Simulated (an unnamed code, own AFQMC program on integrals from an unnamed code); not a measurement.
# GeH₄ (singlet): quantum Monte Carlo beside coupled cluster at scale of all distances = 1.960, cc-pVDZ

How near does AFQMC come to the top of the ladder for GeH₄ (singlet)?

Program: unnamed code, Gaussian basis, and an in-house AFQMC program on its integrals; all values are calculated. Level of theory: cc-pVDZ, frozen cores. These are calculated values, not measurements.

To be run: PBE (unrestricted); r2SCAN (unrestricted); PBE0 (unrestricted); B3LYP (unrestricted); wB97M-V (unrestricted); B2PLYP (unrestricted); CCSD(T) on RHF; CCSDT(Q) on RHF; Phaseless AFQMC, CISD trial on RHF; Phaseless AFQMC, first-order trial on RHF; UHF; CCSD(T) on UHF; CCSDT(Q) on UHF; Phaseless AFQMC, CISD trial on UHF; Phaseless AFQMC, CID trial on UHF; Phaseless AFQMC, first-order trial on UHF.

6 further runs of the same task are left out: 6 that didn't finish.

## Step 1: What is computed

The geometry derives from a PBE0/def2-TZVP stationary point (not a proven minimum). All distances are scaled together. No spin-orbit coupling is included. The filled d shell of Ge may be among the frozen orbitals whatever the setting's name suggests; the logs give the count.

5 atoms, charge 0, spin multiplicity 1.

Atoms are counted from 1 here; the program's logs count them from 0.

No contacts short enough for the rule that draws bonds.

## Step 2: PBE (unrestricted)

The input, in.yaml:

```yaml
crystal:
  periodic: [false, false, false]
  atoms:
    - {symbol: Ge, position_ang: [0.000000, 0.000000, 0.000000]}
    - {symbol: H, position_ang: [1.733275, 1.738910, 1.736652]}
    - {symbol: H, position_ang: [-1.740256, -1.732681, 1.735896]}
    - {symbol: H, position_ang: [-1.732297, 1.733645, -1.742879]}
    - {symbol: H, position_ang: [1.739279, -1.739874, -1.729669]}
basis:
  gaussian: {orbitals: cc-pVDZ}
magnetization: {spin_polarized: true, initial_magnetization: 0}
hamiltonian: {xc: {name: PBE}}
output: {orbitals: {seedname: orbitals}}
```

The run is started by

```console
$ dft run in.yaml --threads 1 --pin off --events-out ev --progress --plain --max-ram 1382MiB
```

The log of the run:

```text
Functional definition: PBE
  name "PBE"
  cite "Perdew, Burke & Ernzerhof, Phys. Rev. Lett. 77, 3865 (1996) doi:10.1103/PhysRevLett.77.3865"
  parent pbe
  parameter kappa = 0.804
  parameter beta = 0.06672455060314922
  exchange = pbe_x(kappa = kappa, mu = beta*pi^2/3)
  correlation = pbe_c(beta = beta)
607 factors; their error is unknown
mean field evaluation 1: about -56557.9895 eV, gradient 1.5e1 eV
mean field evaluation 2: about -56501.1890 eV, gradient 5.9e1 eV
mean field evaluation 4: about -56560.7190 eV, gradient 6.0e0 eV
mean field evaluation 8: about -56561.0527 eV, gradient 2.1e0 eV
mean field evaluation 16: about -56561.1193 eV, gradient 2.9e-3 eV
mean field evaluation 32: about -56561.2088 eV, gradient 6.3e-1 eV
mean field evaluation 64: about -56561.8843 eV, gradient 2.8e-5 eV
mean field evaluation 96: about -56561.8843 eV, gradient 4.6e-3 eV
mean field evaluation 128: about -56560.9368 eV, gradient 1.7e0 eV
mean field evaluation 160: about -56561.3383 eV, gradient 1.8e-2 eV
mean field evaluation 192: about -56559.8680 eV, gradient 4.3e0 eV
mean field evaluation 224: about -56561.3421 eV, gradient 7.3e-3 eV
mean field evaluation 256: about -56561.3392 eV, gradient 3.9e-1 eV
mean field evaluation 288: about -56557.2582 eV, gradient 8.3e0 eV
mean field evaluation 320: about -56560.0994 eV, gradient 4.5e0 eV
mean field -56561.88432626 eV, -2078.6109099680 hartree, gradient 8.7e-6 eV, S^2 1.900613; 25 other end points of the search recorded, 0 dependent functions left out
reference -56561.88437697 eV, -2078.6109118315 hartree; 18, 18 occupied and 29, 29 virtual orbitals, 607 factors
Total energy: -56561.88437697 eV, -2078.6109118315 hartree
```

Wall time 18 s (1 thread of Arm Neoverse V1, shared host).

From the report: ⟨S²⟩ of the determinant 1.901 (pure singlet: 0.00). The determinant is far from a pure spin state, so its energy mixes those of several spin states (harmless only where they are near-degenerate, as at dissociation).

## Step 3: r2SCAN (unrestricted)

Changes to in.yaml since step 2:

```diff
@@ -11,3 +11,2 @@
 magnetization: {spin_polarized: true, initial_magnetization: 0}
-hamiltonian: {xc: {name: PBE}}
-output: {orbitals: {seedname: orbitals}}
+hamiltonian: {xc: {name: r2SCAN}}
```

Launched as before.

The log of the run (excerpt; [...] marks lines left out):

```text
Functional definition: r2SCAN
  name "r2SCAN"
  cite "Furness, Kaplan, Ning, Perdew & Sun, J. Phys. Chem. Lett. 11, 8208 (2020) doi:10.1021/acs.jpclett.0c02405"
  cite "Furness, Kaplan, Ning, Perdew & Sun, J. Phys. Chem. Lett. 11, 9248 (2020) doi:10.1021/acs.jpclett.0c03077"
  parent r2scan
[...]
607 factors; their error is unknown
[...]
mean field -56570.27642794 eV, -2078.9193140164 hartree, gradient 2.2e-5 eV, S^2 2.215313; 19 other end points of the search recorded, 0 dependent functions left out
reference -56570.27644317 eV, -2078.9193145761 hartree; 18, 18 occupied and 29, 29 virtual orbitals, 607 factors
Total energy: -56570.27644317 eV, -2078.9193145761 hartree
```

It took 36 s on 1 thread of Arm Neoverse V1, shared host.

From the report: ⟨S²⟩ of the determinant 2.215 (pure singlet: 0.00). The determinant is far from a pure spin state, so its energy mixes those of several spin states (harmless only where they are near-degenerate, as at dissociation).

## Step 4: PBE0 (unrestricted)

Changes to in.yaml since step 3:

```diff
@@ -11,2 +11,3 @@
 magnetization: {spin_polarized: true, initial_magnetization: 0}
-hamiltonian: {xc: {name: r2SCAN}}
+hamiltonian: {xc: {name: PBE0}}
+output: {orbitals: {seedname: orbitals}}
```

Launched as before.

The log of the run (excerpt; [...] marks lines left out):

```text
Functional definition: PBE0
  name "PBE0"
  cite "Adamo & Barone, J. Chem. Phys. 110, 6158 (1999) doi:10.1063/1.478522"
  cite "Perdew, Burke & Ernzerhof, Phys. Rev. Lett. 77, 3865 (1996) doi:10.1103/PhysRevLett.77.3865"
  parent pbe
[...]
505 factors; integrals over basis functions are off by at most 3.0e-4 eV
[...]
mean field -56563.23352611 eV, -2078.6604921476 hartree, gradient 7.8e-6 eV, S^2 2.320897; 14 other end points of the search recorded, 0 dependent functions left out
reference -56563.23356519 eV, -2078.6604935839 hartree; 18, 18 occupied and 29, 29 virtual orbitals, 505 factors
Total energy: -56563.23356519 eV, -2078.6604935839 hartree
```

Wall time 11 s (1 thread of Arm Neoverse V1, shared host).

From the report: ⟨S²⟩ of the determinant 2.321 (pure singlet: 0.00). The determinant is far from a pure spin state, so its energy mixes those of several spin states (harmless only where they are near-degenerate, as at dissociation).

## Step 5: B3LYP (unrestricted)

Changes to in.yaml since step 4:

```diff
@@ -11,3 +11,2 @@
 magnetization: {spin_polarized: true, initial_magnetization: 0}
-hamiltonian: {xc: {name: PBE0}}
-output: {orbitals: {seedname: orbitals}}
+hamiltonian: {xc: {name: B3LYP}}
```

The command is unchanged.

The log of the run (excerpt; [...] marks lines left out):

```text
Functional definition: B3LYP
  name "B3LYP"
  cite "Stephens, Devlin, Chabalowski & Frisch, J. Phys. Chem. 98, 11623 (1994) doi:10.1021/j100096a001"
  cite "Becke, Phys. Rev. A 38, 3098 (1988) doi:10.1103/PhysRevA.38.3098"
  cite "Lee, Yang & Parr, Phys. Rev. B 37, 785 (1988) doi:10.1103/PhysRevB.37.785"
  cite "Vosko, Wilk & Nusair, Can. J. Phys. 58, 1200 (1980) doi:10.1139/p80-159"
[...]
505 factors; integrals over basis functions are off by at most 3.0e-4 eV
[...]
mean field -56572.15752547 eV, -2078.9884430754 hartree, gradient 3.4e-5 eV, S^2 2.049024; 14 other end points of the search recorded, 0 dependent functions left out
reference -56572.15785000 eV, -2078.9884550015 hartree; 18, 18 occupied and 29, 29 virtual orbitals, 505 factors
Total energy: -56572.15785000 eV, -2078.9884550015 hartree
```

Wall time 15 s (1 thread of Arm Neoverse V1, shared host).

From the report: ⟨S²⟩ of the determinant 2.049 (pure singlet: 0.00). The determinant is far from a pure spin state, so its energy mixes those of several spin states (harmless only where they are near-degenerate, as at dissociation).

## Step 6: wB97M-V (unrestricted)

Changes to in.yaml since step 5:

```diff
@@ -11,2 +11,3 @@
 magnetization: {spin_polarized: true, initial_magnetization: 0}
-hamiltonian: {xc: {name: B3LYP}}
+hamiltonian: {xc: {name: wB97M-V}}
+output: {orbitals: {seedname: orbitals}}
```

Same command.

The log of the run (excerpt; [...] marks lines left out):

```text
Functional definition: wB97M-V
  name "wB97M-V"
  cite "Mardirossian & Head-Gordon, J. Chem. Phys. 144, 214110 (2016) doi:10.1063/1.4952647"
  cite "Becke, J. Chem. Phys. 107, 8554 (1997) doi:10.1063/1.475007"
  cite "Vydrov & Van Voorhis, J. Chem. Phys. 133, 244103 (2010) doi:10.1063/1.3521275"
  # Of w^i u^j: cxij and so on, Table III.
[...]
  gx(w, u) = 1 - cx + cx01*u + cx10*w
  gss(w, u) = css00 + css04*u^4 + css10*w + css20*w^2 + css43*w^4*u^3
  gos(w, u) = cos00 + cos10*w + (cos20 + cos21*u)*w^2 + (cos60 + cos61*u)*w^6
[...]
      + integral(e_c_pw_mod_opposite_spin*gos(b97_w_opposite, b97_u_opposite)) + vv10(b, c)
505 factors; integrals over basis functions are off by at most 3.0e-4 eV
162 factors; integrals over basis functions are off by at most 2.8e-5 eV
[...]
mean field -56566.36981276 eV, -2078.7757485565 hartree, gradient 2.1e-5 eV, S^2 2.351109; 14 other end points of the search recorded, 0 dependent functions left out
reference -56566.36985617 eV, -2078.7757501516 hartree; 18, 18 occupied and 29, 29 virtual orbitals, 505 factors
Total energy: -56566.36985617 eV, -2078.7757501516 hartree
```

Run time: 57 s. Hardware: 1 thread of Arm Neoverse V1, shared host.

From the report: ⟨S²⟩ of the determinant 2.351 (pure singlet: 0.00). The determinant is far from a pure spin state, so its energy mixes those of several spin states (harmless only where they are near-degenerate, as at dissociation).

## Step 7: B2PLYP (unrestricted)

Changes to in.yaml since step 6:

```diff
@@ -11,3 +11,3 @@
 magnetization: {spin_polarized: true, initial_magnetization: 0}
-hamiltonian: {xc: {name: wB97M-V}}
-output: {orbitals: {seedname: orbitals}}
+hamiltonian: {xc: {name: B2PLYP}}
+correlation: {electrons: outside_noble_gas}
```

Same command.

The log of the run (excerpt; [...] marks lines left out):

```text
Functional definition: B2PLYP
  name "B2PLYP"
  cite "Grimme, J. Chem. Phys. 124, 034108 (2006) doi:10.1063/1.2148954"
  cite "Becke, Phys. Rev. A 38, 3098 (1988) doi:10.1103/PhysRevA.38.3098"
  cite "Lee, Yang & Parr, Phys. Rev. B 37, 785 (1988) doi:10.1103/PhysRevB.37.785"
[...]
505 factors; integrals over basis functions are off by at most 3.0e-4 eV
[...]
mean field -56558.38799952 eV, -2078.4824223302 hartree, gradient 7.9e-6 eV, S^2 2.475559; 12 other end points of the search recorded, 0 dependent functions left out
14 core orbitals not correlated: weight in the atoms' cores, before any rotation towards them, 1.000 or more for the frozen orbitals, at most 0.000 for the correlated occupied ones
reference -56558.38820573 eV, -2078.4824299081 hartree; 4, 4 occupied and 29, 29 virtual orbitals, 505 factors
second order -1.78691393 eV of doubles, -0.00000000 eV of singles
Total energy: -56558.87067249 eV, -2078.5001602345 hartree
```

It took 9.5 s on 1 thread of Arm Neoverse V1, shared host.

From the report: ⟨S²⟩ of the determinant 2.476 (pure singlet: 0.00). The determinant is far from a pure spin state, so its energy mixes those of several spin states (harmless only where they are near-degenerate, as at dissociation).

## Step 8: CCSD(T) on RHF

Changes to in.yaml since step 7:

```diff
@@ -10,4 +10,3 @@
   gaussian: {orbitals: cc-pVDZ}
-magnetization: {spin_polarized: true, initial_magnetization: 0}
-hamiltonian: {xc: {name: B2PLYP}}
-correlation: {electrons: outside_noble_gas}
+magnetization: {spin_polarized: false}
+correlation: {method: ccsd_t, electrons: outside_noble_gas, hamiltonian_folder: ham}
```

The command is unchanged.

The log of the run (excerpt; [...] marks lines left out):

```text
Functional definition: HF
  name "HF"
  cite "Fock, Z. Phys. 61, 126 (1930) doi:10.1007/BF01340294"
  parent pbe
[...]
505 factors; integrals over basis functions are off by at most 3.0e-4 eV
[...]
mean field -56519.04213356 eV, -2077.0364884256 hartree, gradient 1.4e-6 eV, S^2 0.000000; 2 other end points of the search recorded, 0 dependent functions left out; unrestricted orbitals would lower it
determinant -56519.04213356 eV, -2077.0364884256 hartree, with singles and doubles -56526.85747103 eV, -2077.3236967800 hartree
determinant -56516.78706965 eV, -2076.9536163556 hartree, with singles and doubles -56525.74390082 eV, -2077.2827738300 hartree
[...]
unrestricted determinant -56526.14607197 eV, -2077.2975533468 hartree, S^2 2.7495
14 core orbitals not correlated: weight in the atoms' cores, before any rotation towards them, 1.000 or more for the frozen orbitals, at most 0.000 for the correlated occupied ones
reference -56519.04213356 eV, -2077.0364884256 hartree; 4, 4 occupied and 29, 29 virtual orbitals, 505 factors
second order -5.60571200 eV of doubles, -0.00000000 eV of singles
cycle   1  -6.31959885 eV  change    -1.5e0 eV  update   2.3e-1
[...]
cycle  14  -7.83109099 eV  change    1.6e-6 eV  update   1.1e-6
perturbative correction -1.29812179 eV, -0.0477050958 hartree
WARN: the results are in doubt because among natural orbitals full CI differs from the method by -0.281 eV
Total energy: -56528.17134634 eV, -2077.3719808074 hartree
In doubt: among natural orbitals full CI differs from the method by -0.281 eV
```

Wall time 4.5 s (1 thread of Arm Neoverse V1, shared host).

From the report: correlation -9.1292 eV; T1 0.045; largest double amplitude 0.27. Mind the lines of doubt at the end of the log.

This run also writes the integrals to the folder ham.

## Step 9: CCSDT(Q) on RHF

Changes to in.yaml since step 8:

```diff
@@ -11,2 +11,2 @@
 magnetization: {spin_polarized: false}
-correlation: {method: ccsd_t, electrons: outside_noble_gas, hamiltonian_folder: ham}
+correlation: {method: ccsdt_q, electrons: outside_noble_gas}
```

The command is unchanged.

The log of the run (excerpt; [...] marks lines left out):

```text
Functional definition: HF
  name "HF"
  cite "Fock, Z. Phys. 61, 126 (1930) doi:10.1007/BF01340294"
  parent pbe
[...]
856 factors; integrals over basis functions are off by at most 1.2e-7 eV
[...]
mean field -56519.04211185 eV, -2077.0364876278 hartree, gradient 3.0e-6 eV, S^2 0.000000; 3 other end points of the search recorded, 0 dependent functions left out; unrestricted orbitals would lower it
[...]
determinant -56519.04211185 eV, -2077.0364876278 hartree, with singles and doubles -56526.85746447 eV, -2077.3236965390 hartree
determinant -56516.78707481 eV, -2076.9536165451 hartree, with singles and doubles -56525.74392621 eV, -2077.2827747630 hartree
determinant -56516.16675175 eV, -2076.9308200931 hartree, with singles and doubles -56526.10820226 eV, -2077.2961616608 hartree
unrestricted determinant -56526.14609546 eV, -2077.2975542103 hartree, S^2 2.7495
14 core orbitals not correlated: weight in the atoms' cores, before any rotation towards them, 1.000 or more for the frozen orbitals, at most 0.000 for the correlated occupied ones
reference -56519.04211185 eV, -2077.0364876278 hartree; 4, 4 occupied and 29, 29 virtual orbitals, 856 factors
second order -5.60583829 eV of doubles, -0.00000000 eV of singles
cycle   1  -6.31964396 eV  change    -1.5e0 eV  update   2.5e-1
[...]
cycle  22  -9.24696517 eV  change   -2.3e-7 eV  update   2.0e-7
perturbative correction -0.33238375 eV, -0.0122148774 hartree
WARN: these amplitudes may be one of several solutions (largest doubles amplitude 0.33, level shift 1.41 eV)
Total energy: -56528.62146076 eV, -2077.3885222072 hartree
```

Run time: 9 s. Hardware: 1 thread of Arm Neoverse V1, shared host.

From the report: correlation -9.5793 eV; T1 0.054; largest double amplitude 0.33. The report flags that the cluster equations may have other roots.

## Step 10: Phaseless AFQMC, CISD trial on RHF

It reads the integrals that the CCSD(T) run on this determinant wrote.

The run is started by

```console
$ afqmc ham --method phaseless --trial cisd --walkers 60 --populations 1 --least-time 40 --time-step 0.005 --steps-per-block 50 --equilibration-blocks 40 --max-blocks 300 --target-error 0.00068 --factor-cut 1e-05 --seed 2909 --release-times 0.24,0.51,0.99,1.62,2.4 --release-step 0.03 --release-every 4 --taylor-order 6
```

The log of the run:

```text
orbitals 33  electrons 4 4  factors 189 of 505
reference energy -2077.03648843 Eh
CCSD correlation -0.28778718 Eh in 13 cycles, weight of the determinant in the CISD state 0.5414
energy of the start -2077.324276 Eh
 block  time / (1/Eh)  mean weight  energy / Eh
     1     0.250  1.0007  -2077.316398
     2     0.500  0.9992  -2077.313862
     3     0.750  0.9996  -2077.314414
     4     1.000  1.0012  -2077.317214
     5     1.250  1.0010  -2077.319499
     6     1.500  1.0000  -2077.320917
     7     1.750  1.0014  -2077.324276
     8     2.000  0.9999  -2077.335965
     9     2.250  1.0012  -2077.336945
    10     2.500  1.0008  -2077.337871
    17     4.250  0.9998  -2077.344419
    25     6.250  1.0006  -2077.357812
    33     8.250  1.0012  -2077.343570
    41    10.250  1.0021  -2077.340148
    49    12.250  0.9991  -2077.337987
    57    14.250  0.9990  -2077.365253
    65    16.250  1.0002  -2077.333408
    73    18.250  0.9829  -2077.338688
    81    20.250  1.0003  -2077.369022
    89    22.250  0.9997  -2077.347643
    97    24.250  1.0007  -2077.348112
   105    26.250  0.9981  -2077.358409
   113    28.250  0.9993  -2077.338543
   121    30.250  1.0002  -2077.362922
   129    32.250  0.9994  -2077.339250
   137    34.250  0.9999  -2077.333957
   145    36.250  0.9994  -2077.339994
   153    38.250  0.9990  -2077.314497
   161    40.250  1.0001  -2077.379738
   169    42.250  0.9979  -2077.439262
   177    44.250  1.0003  -2077.345736
   185    46.250  1.0015  -2077.343147
   193    48.250  1.0007  -2077.361701
   201    50.250  0.9983  -2077.345496
   209    52.250  0.9981  -2077.337950
   217    54.250  0.9991  -2077.356565
   225    56.250  1.0023  -2077.331357
   233    58.250  1.0002  -2077.318398
   241    60.250  0.9990  -2077.321653
   249    62.250  0.9996  -2077.335175
   257    64.250  1.0003  -2077.333567
   265    66.250  1.0013  -2077.345076
   273    68.250  1.0014  -2077.343104
   281    70.250  1.0008  -2077.341173
   289    72.250  1.0021  -2077.338503
   297    74.250  1.0009  -2077.348316
   305    76.250  0.9989  -2077.350589
   313    78.250  1.0009  -2077.335939
   321    80.250  1.0026  -2077.339098
   329    82.250  1.0008  -2077.348359
   337    84.250  1.0006  -2077.345653
blocks merged  error / Eh  count
     1  0.000940  300
     2  0.001194  150
     4  0.001408  75
     8  0.001599  37
    16  0.001793  18
    32  0.002093  9
released: time / (1/Eh)  energy / Eh  error  mean overlap
  0.24  -2077.347697  0.002513  1.0034
  0.51  -2077.354257  0.005859  1.0042
  0.99  -2077.355636  0.005890  1.0157
  1.62  -2077.357726  0.003995  1.0111
  2.40  -2077.359115  0.003366  1.0093
energy -2077.345895 +/- 0.001793 Eh
```

Energy -56527.4615 ± 0.0488 eV. Caveats: constraint bias not in the error; error above the target; large difference.

## Step 11: Phaseless AFQMC, first-order trial on RHF (settings varied)

It reads the integrals that the CCSD(T) run on this determinant wrote.

The run is started by

```console
$ afqmc ham --method phaseless --trial mp1 --walkers 80 --populations 1 --least-time 40 --time-step 0.04 --steps-per-block 25 --equilibration-blocks 3 --max-blocks 40 --target-error 0.00136 --factor-cut 1e-05 --seed 7547 --taylor-order 6
```

The log of the run:

```text
orbitals 33  electrons 4 4  factors 189 of 505
reference energy -2077.03648843 Eh
CCSD correlation -0.28778718 Eh in 13 cycles, weight of the determinant in the CISD state 0.5414
energy of the start -2077.242494 Eh
 block  time / (1/Eh)  mean weight  energy / Eh
     1     1.000  1.0090  -2077.258521
     2     2.000  0.9990  -2077.289496
     3     3.000  1.0161  -2077.305921
     4     4.000  1.0109  -2077.320828
     5     5.000  1.0093  -2077.345758
     6     6.000  0.9978  -2077.335209
     7     7.000  0.9876  -2077.330150
     8     8.000  1.0040  -2077.351010
     9     9.000  1.0101  -2077.352974
    10    10.000  1.0027  -2077.350684
    11    11.000  0.9843  -2077.349334
    12    12.000  0.9951  -2077.331430
    13    13.000  1.0083  -2077.341849
    14    14.000  1.0078  -2077.349460
    15    15.000  1.0080  -2077.327182
    16    16.000  1.0144  -2077.324275
    17    17.000  0.9803  -2077.327785
    18    18.000  1.0046  -2077.313053
    19    19.000  0.9791  -2077.328814
    20    20.000  0.9868  -2077.341666
    21    21.000  1.0038  -2077.372121
    22    22.000  1.0119  -2077.320282
    23    23.000  0.9765  -2077.339514
    24    24.000  0.9900  -2077.334384
    25    25.000  1.0009  -2077.320174
    26    26.000  0.9892  -2077.344115
    27    27.000  0.9911  -2077.308043
    28    28.000  0.9972  -2077.348178
    29    29.000  1.0022  -2077.329023
    30    30.000  1.0128  -2077.338716
    31    31.000  1.0019  -2077.346638
    32    32.000  1.0053  -2077.328606
    33    33.000  0.9893  -2077.317343
    34    34.000  0.9821  -2077.321045
    35    35.000  1.0041  -2077.336886
    36    36.000  0.9740  -2077.324479
    37    37.000  0.9999  -2077.334182
    38    38.000  1.0192  -2077.323817
    39    39.000  0.9927  -2077.335911
    40    40.000  1.0060  -2077.335869
    41    41.000  0.9985  -2077.340067
    42    42.000  0.9916  -2077.359109
    43    43.000  1.0114  -2077.341344
blocks merged  error / Eh  count
     1  0.002098  40
     2  0.002300  20
     4  0.002906  10
energy -2077.335545 +/- 0.002300 Eh
```

Energy -56527.1799 ± 0.0626 eV. The run doesn't count as converged. Caveats: constraint bias not in the error; error not settled; error above the target; large difference.

(Part 1 of 2 ends here.)
